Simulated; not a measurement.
# Be in [He] 2s2: an all-electron calculation

What are the levels of neutral beryllium, how large are its shells, and how does its energy divide?

The numbers are computed with a radial shooting solver on a logarithmic mesh, Libxc functionals (Dirac Kohn-Sham, PBE, spin-unpolarised, spherical densities, point nucleus), except any that are marked as measured or tabulated.

## Step 1: The atom as given

- element: beryllium (Z = 4)
- charge: 0
- electrons: 4
- configuration: [He] 2s2

The outer shells:

Be
```
[He] core
2s [↑↓]
```

## Step 2: The run

Input:

```text
Z 4
configuration [He] 2s2
relativity Dirac
functional pbe,pbe
spin unpolarised
j_filling average
nucleus point
c 137.035999084
```

**Question.** What will this run give?

**Answer**, as computed:

```
                        quantity                   value
                    total energy       -14.63287 hartree
exchange-correlation share of it                 18.59 %
                            −T/E                  0.9955
          highest occupied level        2s1/2, -5.610 eV
    most extended occupied level  2s1/2, <r> = 2.60 bohr
 radius at density 0.001 e/bohr³               4.12 bohr
    maxima of the radial density                       2
         ionisation energy, NIST         9.323 (exp.) eV
```

**Reading.** 2 principal shells are occupied and 2 maxima appear in the radial density. The top level binds by 5.610 eV, 60 % of the NIST ionisation energy of 9.323 eV; the potential of a semilocal functional falls off too fast, so its top eigenvalue is too shallow. 

**Sources of the measured values.**

From NIST: ionisation energy of Be 9.3227 eV.

Timing: the run behind this needed 0.03 s on one thread (processor not recorded).
